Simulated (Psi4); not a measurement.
# CBr2F2 (SMILES FC(F)(Br)Br) at wB97M-V/cc-pVDZ

What is the energy change on altering one bond length of CBr2F2 at wB97M-V/cc-pVDZ? 

Program for the calculation: Psi4 1.11.

1 further run of the same task is left out (set aside as unsound or not needed).

**Measured values to compare with.**

From NIST CCCBDB, for the gas: dipole moment 0.66 D.

The runs below are set against these values where they give the same quantity.

## (1) The structure to begin with

CBr2F2: 5 atoms, total charge 0, spin state singlet. As SMILES, `FC(F)(Br)Br`. The coordinates come from a PBE0-D4/def2-TZVP relaxation.

Bond lengths: F1–C2 1.324 Å, C2–F3 1.324 Å, C2–Br4 1.933 Å, C2–Br5 1.933 Å. Angles: F1–C2–F3 108.1°, F1–C2–Br4 109.2°, F1–C2–Br5 109.2°, F3–C2–Br4 109.2°, F3–C2–Br5 109.2°, Br4–C2–Br5 111.7°.

## (2) A single-point energy at wB97M-V/cc-pVDZ

The input, cbr2f2.xyz:

```xyz
5
CBr2F2
F     -0.970400    -0.113400     0.986300
C      0.004800    -0.087600     0.090900
F      0.914800    -0.981400     0.446600
Br    -0.709300    -0.561200    -1.642100
Br     0.810000     1.669900     0.077000
```

The input, cbr2f2.py:

```python
import psi4

psi4.set_memory('1600 MB')
psi4.set_num_threads(1)
psi4.set_output_file('psi4.out', False)

with open('cbr2f2.xyz') as f:
    atoms = ''.join(f.readlines()[2:])
geom = psi4.geometry('0 1\n' + atoms + 'symmetry c1\nno_reorient\nno_com')

psi4.set_options(dict(puream=True, e_convergence=1e-09, d_convergence=1e-08, scf_type='pk', dft_radial_points=99, dft_spherical_points=590))

energy_value = psi4.energy("wb97m-v/cc-pVDZ")
print(f'wb97m-v/cc-pVDZ energy: {energy_value:.10f} Eh')
```

Launch:

```console
$ python cbr2f2.py
```

psi4.out:

```text
Psi4 1.11 release

   => Loading Basis Set <=

    Name: CC-PVDZ
    Role: ORBITAL
    Keyword: BASIS

         ---------------------------------------------------------
                                   SCF
                              RKS Reference
                        1 Threads,   1525 MiB Core
         ---------------------------------------------------------

  ==> Geometry <==

    Molecular point group: c1
    Full point group: C1

    Geometry (in Angstrom), charge = 0, multiplicity = 1:

       Center              X                  Y                   Z               Mass
    ------------   -----------------  -----------------  -----------------  -----------------
         F           -0.970400000000    -0.113400000000     0.986300000000    18.998403162730
         C            0.004800000000    -0.087600000000     0.090900000000    12.000000000000
         F            0.914800000000    -0.981400000000     0.446600000000    18.998403162730
         BR          -0.709300000000    -0.561200000000    -1.642100000000    78.918337600000
         BR           0.810000000000     1.669900000000     0.077000000000    78.918337600000

  Running in c1 symmetry.

  Rotational constants: A =      0.07651  B =      0.03764  C =      0.02903 [cm^-1]
  Rotational constants: A =   2293.75601  B =   1128.43791  C =    870.20697 [MHz]
  Nuclear repulsion =  629.560197423438240

  Charge       = 0
  Multiplicity = 1
  Electrons    = 94
  Nalpha       = 47
  Nbeta        = 47

  ==> Algorithm <==

  SCF Algorithm Type is PK.
  DIIS enabled.
  MOM disabled.
  Fractional occupation disabled.
  Guess Type is SAD.
  Energy threshold   = 1.00e-09
  Density threshold  = 1.00e-08
  Integral threshold = 1.00e-12

  ==> Primary Basis <==

  Basis Set: CC-PVDZ
    Blend: CC-PVDZ
    Number of shells: 40
    Number of basis functions: 96
    Number of Cartesian functions: 103
    Spherical Harmonics?: true
    Max angular momentum: 2

  ==> DFT Potential <==

   => LibXC <=

    Version 7.1.2

   => Composite Functional: WB97M-V <=

    wB97M-V Hyb-GGA Exchange-Correlation Functional

    Deriv               =              1
    GGA                 =           TRUE
    Meta                =           TRUE

    Exchange Hybrid     =           TRUE
    MP2 Hybrid          =          FALSE

   => Exchange-Correlation Functionals <=

    1.0000   wB97M-V exchange-correlation functional

   => Exact (HF) Exchange <=

    0.8500            HF,LR [omega = 0.3000]
    0.1500               HF

   => LibXC Density Thresholds  <==

    XC_HYB_MGGA_XC_WB97M_V:  1.00E-13

   => VV10 Non-Local Parameters <=

    VV10 B              =     6.0000E+00
    VV10 C              =     1.0000E-02

   => Molecular Quadrature <=

    Radial Scheme          =       TREUTLER
    Pruning Scheme         =           NONE
    Nuclear Scheme         =       TREUTLER

    Blocking Scheme        =         OCTREE
    BS radius alpha        =              1
    Pruning alpha          =              1
    Radial Points          =             99
    Spherical Points       =            590
    Total Points           =         268021
    Total Blocks           =           2023
    Max Points             =            256
    Max Functions          =             96
    Weights Tolerance      =       1.00E-15

  ==> Integral Setup <==

  Using in-core PK algorithm.
   Calculation information:
      Number of atoms:                   5
      Number of AO shells:              40
      Number of primitives:            246
      Number of atomic orbitals:       103
      Number of basis functions:        96

      Integral cutoff                 1.00e-12
      Number of threads:                 1

  Performing in-core PK
  Using 32524488 doubles for integral storage.
  We computed 319190 shell quartets total.
  Whereas there are 336610 unique shell quartets.

  Computing range-separated integrals for PK
  We computed 319190 wK shell quartets total.
  Whereas there are 336610 wK unique shell quartets.

  ==> DiskJK: Disk-Based J/K Matrices <==

    J tasked:                  Yes
    K tasked:                  Yes
    wK tasked:                 Yes
    Omega:               3.000E-01
    Memory [MiB]:              648
    Schwarz Cutoff:          1E-12

  Cached 25.0% of DFT collocation blocks in 0.378 [GiB].

  Minimum eigenvalue in the overlap matrix is 1.0541938021E-02.
  Reciprocal condition number of the overlap matrix is 2.9203473137E-03.
    Using symmetric orthogonalization.

  ==> Pre-Iterations <==

  SCF Guess: Superposition of Atomic Densities via on-the-fly atomic UHF (no occupation information).

   -------------------------
    Irrep   Nso     Nmo
   -------------------------
     A         96      96
   -------------------------
    Total      96      96
   -------------------------

  ==> Iterations <==

                        Total Energy        Delta E     RMS |[F,P]|

   @RKS iter SAD: -5382.71585331223650   -5.38272e+03   0.00000e+00
   @RKS iter   1: -5385.35891523542341   -2.64306e+00   9.84676e-03 DIIS/ADIIS
   @RKS iter   2: -5385.39574689417077   -3.68317e-02   9.10609e-03 DIIS/ADIIS
   @RKS iter   3: -5385.69073440597913   -2.94988e-01   1.55466e-03 DIIS/ADIIS
   @RKS iter   4: -5385.70047778670960   -9.74338e-03   2.42460e-04 DIIS/ADIIS
   @RKS iter   5: -5385.70070271508939   -2.24928e-04   1.06332e-04 DIIS/ADIIS
   @RKS iter   6: -5385.70074607776587   -4.33627e-05   1.63911e-05 DIIS
   @RKS iter   7: -5385.70074923161246   -3.15385e-06   4.86385e-06 DIIS
   @RKS iter   8: -5385.70074956388726   -3.32275e-07   9.26055e-07 DIIS
   @RKS iter   9: -5385.70074957685847   -1.29712e-08   2.60442e-07 DIIS
   @RKS iter  10: -5385.70074957788984   -1.03137e-09   5.71519e-08 DIIS
   @RKS iter  11: -5385.70074957796623   -7.63976e-11   1.93384e-08 DIIS
   @RKS iter  12: -5385.70074957797624   -1.00044e-11   4.50850e-09 DIIS
  Energy and wave function converged.

  ==> Post-Iterations <==

   Electrons on quadrature grid:
      Ntotal   =   93.9999999092 ; deviation = -9.078e-08

    Orbital Energies [Eh]
    ---------------------

    Doubly Occupied:

       1A   -483.562929     2A   -483.562924     3A    -62.869094
       4A    -62.869089     5A    -56.557513     6A    -56.557508
       7A    -56.554131     8A    -56.554126     9A    -56.554106
      10A    -56.554101    11A    -24.980598    12A    -24.980586
      13A    -10.632898    14A     -8.936782    15A     -8.936747
      16A     -6.724454    17A     -6.724449    18A     -6.710275
      19A     -6.710269    20A     -6.710205    21A     -6.710200
      22A     -2.801195    23A     -2.801183    24A     -2.797127
      25A     -2.797117    26A     -2.797078    27A     -2.797072
      28A     -2.785997    29A     -2.785996    30A     -2.785989
      31A     -2.785988    32A     -1.459413    33A     -1.392525
      34A     -0.981060    35A     -0.927029    36A     -0.806296
      37A     -0.716679    38A     -0.676711    39A     -0.675073
      40A     -0.585458    41A     -0.557709    42A     -0.549247
      43A     -0.463050    44A     -0.436138    45A     -0.424029
      46A     -0.405465    47A     -0.391953

    Virtual:

      48A      0.025970    49A      0.095519    50A      0.196985
      51A      0.239552    52A      0.464349    53A      0.492242
      54A      0.505654    55A      0.532292    56A      0.536923
      57A      0.548053    58A      0.565526    59A      0.582867
      60A      0.584868    61A      0.593070    62A      0.625980
      63A      0.627663    64A      0.632377    65A      0.639981
      66A      0.677474    67A      0.722947    68A      0.732296
      69A      0.879555    70A      0.902716    71A      0.908341
      72A      1.031169    73A      1.084079    74A      1.195944
      75A      1.306104    76A      1.308774    77A      1.340145
      78A      1.355730    79A      1.389671    80A      1.439727
      81A      1.487311    82A      1.736385    83A      1.773899
      84A      1.860062    85A      2.383709    86A      2.621115
      87A      3.615831    88A      3.623975    89A      3.625521
      90A      3.646310    91A      3.655230    92A      3.846199
      93A      3.878595    94A      4.034611    95A      4.138971
      96A      4.145016

    Final Occupation by Irrep:
              A
    DOCC [    47 ]
    NA   [    47 ]
    NB   [    47 ]

  @RKS Final Energy: -5385.70074957797624

   => Energetics <=

    Nuclear Repulsion Energy =            629.5601974234382396
    One-Electron Energy =               -8747.8950281015222572
    Two-Electron Energy =                2897.5839158253807000
    DFT Exchange-Correlation Energy =    -165.3372278717920381
    Empirical Dispersion Energy =           0.0000000000000000
    VV10 Nonlocal Energy =                  0.3873931465200272
    Total Energy =                      -5385.7007495779762394

Computation Completed

Properties will be evaluated at   0.000000,   0.000000,   0.000000 [a0]

Properties computed using the SCF density matrix

 Multipole Moments:

 ------------------------------------------------------------------------------------
     Multipole            Electronic (a.u.)      Nuclear  (a.u.)        Total (a.u.)
 ------------------------------------------------------------------------------------

 L = 1.  Multiply by 2.5417464519 to convert [e a0] to [Debye]
 Dipole X            :         -5.7630132            5.7691449            0.0061317
 Dipole Y            :        -53.6301162           53.7167879            0.0866718
 Dipole Z            :         77.9978316          -78.1156088           -0.1177773
 Magnitude           :                                                    0.1463594

 ------------------------------------------------------------------------------------

	total time  =        105 seconds =       1.75 minutes
```

The script printed:

```text
wb97m-v/cc-pVDZ energy: -5385.7007495780 Eh
```

Wall time 1.8 min (1 thread of Intel Xeon 6975P-C (Granite Rapids), shared host); peak memory 1 GiB.

## (3) The distorted shape, same level

The input, input.inp:

```
memory 1600 MB

molecule molecule1 {
  0 1
  F
  C 1 r2
  F 2 r3 1 a3
  Br 2 r4 1 a4 3 d4
  Br 2 r5 1 a5 3 d5

  r2 = 1.324168
  r3 = 1.324198
  a3 = 108.13847
  r4 = 1.933268
  a4 = 109.22914
  d4 = 118.76606
  r5 = 2.5132
  a5 = 109.22728
  d5 = -118.76872
  units angstrom
  symmetry c1
}

set puream true
set e_convergence 1e-09
set d_convergence 1e-08
set scf_type pk
set dft_radial_points 99
set dft_spherical_points 590

energy("wb97m-v/cc-pVDZ")
```

Launch:

```console
$ psi4 -n 1 input.inp input.out
```

input.out:

```text
Psi4 1.11 release

   => Loading Basis Set <=

    Name: CC-PVDZ
    Role: ORBITAL
    Keyword: BASIS

         ---------------------------------------------------------
                                   SCF
                              RKS Reference
                        1 Threads,   1525 MiB Core
         ---------------------------------------------------------

  ==> Geometry <==

    Molecular point group: c1
    Full point group: C1

    Geometry (in Angstrom), charge = 0, multiplicity = 1:

       Center              X                  Y                   Z               Mass
    ------------   -----------------  -----------------  -----------------  -----------------
         F            0.182254563833    -0.652198830413    -1.796850275925    18.998403162730
         C            0.182254563833    -0.652198830413    -0.472682275925    12.000000000000
         F            0.182254563833    -1.910593353906    -0.060440154779    18.998403162730
         BR           1.782393330532     0.226250962982     0.164033553638    78.918337600000
         BR          -1.897856306654     0.489873410942     0.354955327140    78.918337600000

  Running in c1 symmetry.

  Rotational constants: A =      0.09821  B =      0.02856  C =      0.02499 [cm^-1]
  Rotational constants: A =   2944.35697  B =    856.07627  C =    749.13230 [MHz]
  Nuclear repulsion =  568.817090463646991

  Charge       = 0
  Multiplicity = 1
  Electrons    = 94
  Nalpha       = 47
  Nbeta        = 47

  ==> Algorithm <==

  SCF Algorithm Type is PK.
  DIIS enabled.
  MOM disabled.
  Fractional occupation disabled.
  Guess Type is SAD.
  Energy threshold   = 1.00e-09
  Density threshold  = 1.00e-08
  Integral threshold = 1.00e-12

  ==> Primary Basis <==

  Basis Set: CC-PVDZ
    Blend: CC-PVDZ
    Number of shells: 40
    Number of basis functions: 96
    Number of Cartesian functions: 103
    Spherical Harmonics?: true
    Max angular momentum: 2

  ==> DFT Potential <==

   => LibXC <=

    Version 7.1.2

   => Composite Functional: WB97M-V <=

    wB97M-V Hyb-GGA Exchange-Correlation Functional

    Deriv               =              1
    GGA                 =           TRUE
    Meta                =           TRUE

    Exchange Hybrid     =           TRUE
    MP2 Hybrid          =          FALSE

   => Exchange-Correlation Functionals <=

    1.0000   wB97M-V exchange-correlation functional

   => Exact (HF) Exchange <=

    0.8500            HF,LR [omega = 0.3000]
    0.1500               HF

   => LibXC Density Thresholds  <==

    XC_HYB_MGGA_XC_WB97M_V:  1.00E-13

   => VV10 Non-Local Parameters <=

    VV10 B              =     6.0000E+00
    VV10 C              =     1.0000E-02

   => Molecular Quadrature <=

    Radial Scheme          =       TREUTLER
    Pruning Scheme         =           NONE
    Nuclear Scheme         =       TREUTLER

    Blocking Scheme        =         OCTREE
    BS radius alpha        =              1
    Pruning alpha          =              1
    Radial Points          =             99
    Spherical Points       =            590
    Total Points           =         268587
    Total Blocks           =           2038
    Max Points             =            256
    Max Functions          =             96
    Weights Tolerance      =       1.00E-15

  ==> Integral Setup <==

  Using in-core PK algorithm.
   Calculation information:
      Number of atoms:                   5
      Number of AO shells:              40
      Number of primitives:            246
      Number of atomic orbitals:       103
      Number of basis functions:        96

      Integral cutoff                 1.00e-12
      Number of threads:                 1

  Performing in-core PK
  Using 32524488 doubles for integral storage.
  We computed 300213 shell quartets total.
  Whereas there are 336610 unique shell quartets.

  Computing range-separated integrals for PK
  We computed 300213 wK shell quartets total.
  Whereas there are 336610 wK unique shell quartets.

  ==> DiskJK: Disk-Based J/K Matrices <==

    J tasked:                  Yes
    K tasked:                  Yes
    wK tasked:                 Yes
    Omega:               3.000E-01
    Memory [MiB]:              648
    Schwarz Cutoff:          1E-12

  Cached 25.0% of DFT collocation blocks in 0.370 [GiB].

  Minimum eigenvalue in the overlap matrix is 1.2812712410E-02.
  Reciprocal condition number of the overlap matrix is 3.7915215807E-03.
    Using symmetric orthogonalization.

  ==> Pre-Iterations <==

  SCF Guess: Superposition of Atomic Densities via on-the-fly atomic UHF (no occupation information).

   -------------------------
    Irrep   Nso     Nmo
   -------------------------
     A         96      96
   -------------------------
    Total      96      96
   -------------------------

  ==> Iterations <==

                        Total Energy        Delta E     RMS |[F,P]|

   @RKS iter SAD: -5382.29063006104752   -5.38229e+03   0.00000e+00
   @RKS iter   1: -5385.20335817124851   -2.91273e+00   1.03307e-02 DIIS/ADIIS
   @RKS iter   2: -5384.95731899703787    2.46039e-01   1.25731e-02 DIIS/ADIIS
   @RKS iter   3: -5385.63676154795485   -6.79443e-01   1.69710e-03 DIIS/ADIIS
   @RKS iter   4: -5385.65010599512152   -1.33444e-02   3.71774e-04 DIIS/ADIIS
   @RKS iter   5: -5385.65082091236127   -7.14917e-04   8.47251e-05 DIIS
   @RKS iter   6: -5385.65086164497825   -4.07326e-05   3.63097e-05 DIIS
   @RKS iter   7: -5385.65086999321011   -8.34823e-06   1.15159e-05 DIIS
   @RKS iter   8: -5385.65087132073768   -1.32753e-06   2.29063e-06 DIIS
   @RKS iter   9: -5385.65087144005702   -1.19319e-07   7.88093e-07 DIIS
   @RKS iter  10: -5385.65087145765483   -1.75978e-08   2.80902e-07 DIIS
   @RKS iter  11: -5385.65087146087990   -3.22507e-09   1.42073e-07 DIIS
   @RKS iter  12: -5385.65087146153473   -6.54836e-10   5.33098e-08 DIIS
   @RKS iter  13: -5385.65087146169208   -1.57343e-10   2.10591e-08 DIIS
   @RKS iter  14: -5385.65087146171118   -1.90994e-11   9.60095e-09 DIIS
  Energy and wave function converged.

  ==> Post-Iterations <==

   Electrons on quadrature grid:
      Ntotal   =   94.0000002413 ; deviation = 2.413e-07

    Orbital Energies [Eh]
    ---------------------

    Doubly Occupied:

       1A   -483.587040     2A   -483.541952     3A    -62.892854
       4A    -62.845941     5A    -56.581497     6A    -56.577862
       7A    -56.577763     8A    -56.534883     9A    -56.531130
      10A    -56.531119    11A    -25.010112    12A    -25.010100
      13A    -10.663454    14A     -8.960175    15A     -8.909940
      16A     -6.748481    17A     -6.733475    18A     -6.733099
      19A     -6.697784    20A     -6.683223    21A     -6.683195
      22A     -2.825006    23A     -2.820828    24A     -2.820537
      25A     -2.808826    26A     -2.808825    27A     -2.773810
      28A     -2.770062    29A     -2.770045    30A     -2.758781
      31A     -2.758780    32A     -1.480320    33A     -1.414736
      34A     -0.975663    35A     -0.872290    36A     -0.830158
      37A     -0.734584    38A     -0.692118    39A     -0.687439
      40A     -0.603444    41A     -0.578505    42A     -0.549570
      43A     -0.447337    44A     -0.433244    45A     -0.407589
      46A     -0.384454    47A     -0.382252

    Virtual:

      48A     -0.075859    49A      0.059661    50A      0.187873
      51A      0.224172    52A      0.470730    53A      0.482424
      54A      0.496711    55A      0.510505    56A      0.540973
      57A      0.564538    58A      0.569804    59A      0.584251
      60A      0.615788    61A      0.616456    62A      0.617981
      63A      0.630209    64A      0.641867    65A      0.647179
      66A      0.677753    67A      0.678884    68A      0.704711
      69A      0.758562    70A      0.820640    71A      0.844216
      72A      0.948335    73A      1.071915    74A      1.138576
      75A      1.236057    76A      1.260399    77A      1.262444
      78A      1.334728    79A      1.373524    80A      1.417815
      81A      1.450511    82A      1.559382    83A      1.743659
      84A      1.845611    85A      2.295415    86A      2.548707
      87A      3.591934    88A      3.599044    89A      3.600240
      90A      3.620899    91A      3.626793    92A      3.813272
      93A      3.848115    94A      4.010438    95A      4.115632
      96A      4.122027

    Final Occupation by Irrep:
              A
    DOCC [    47 ]
    NA   [    47 ]
    NB   [    47 ]

  @RKS Final Energy: -5385.65087146171118

   => Energetics <=

    Nuclear Repulsion Energy =            568.8170904636469913
    One-Electron Energy =               -8626.2024680271679244
    Two-Electron Energy =                2836.5640138570738600
    DFT Exchange-Correlation Energy =    -165.2189182672983065
    Empirical Dispersion Energy =           0.0000000000000000
    VV10 Nonlocal Energy =                  0.3894105120332081
    Total Energy =                      -5385.6508714617120859

Computation Completed

Properties will be evaluated at   0.000000,   0.000000,   0.000000 [a0]

Properties computed using the SCF density matrix

 Multipole Moments:

 ------------------------------------------------------------------------------------
     Multipole            Electronic (a.u.)      Nuclear  (a.u.)        Total (a.u.)
 ------------------------------------------------------------------------------------

 L = 1.  Multiply by 2.5417464519 to convert [e a0] to [Debye]
 Dipole X            :          0.1409697            0.6291000            0.7700696
 Dipole Y            :          3.4542933           -3.6168783           -0.1625850
 Dipole Z            :          2.5033633           -2.6212329           -0.1178696
 Magnitude           :                                                    0.7958231

 ------------------------------------------------------------------------------------

	total time  =        105 seconds =       1.75 minutes

    Psi4 run time: 0:01:45.50
```

Run time: 1.8 min. Hardware: 1 thread of Intel Xeon 6975P-C (Granite Rapids), shared host; peak memory 1 GiB.

## (4) Results

At wB97M-V/cc-pVDZ:

| quantity | value |
| --- | --- |
| first shape: total energy | -5385.70075 Eh |
| first shape: dipole moment | 0.37 D |
| first shape: HOMO energy | -10.67 eV |
| first shape: LUMO energy | 0.71 eV |
| first shape: HOMO–LUMO gap | 11.37 eV |
| distorted shape: total energy | -5385.65087 Eh |
| distorted shape: dipole moment | 2.02 D |
| distorted shape: HOMO energy | -10.40 eV |
| distorted shape: LUMO energy | -2.06 eV |
| distorted shape: HOMO–LUMO gap | 8.34 eV |
| energy change with the C2–Br5 bond stretched from 1.933 to 2.513 Å | 1.357 eV |

In words: With the C2–Br5 bond stretched from 1.933 to 2.513 Å the energy rises by 1.36 eV (31 kcal/mol). The first shape isn't relaxed at this level, so the change isn't measured from a minimum. Experiment gives 0.66 D for the dipole moment (NIST CCCBDB), so the computed value is 0.29 D (44 %) too low.
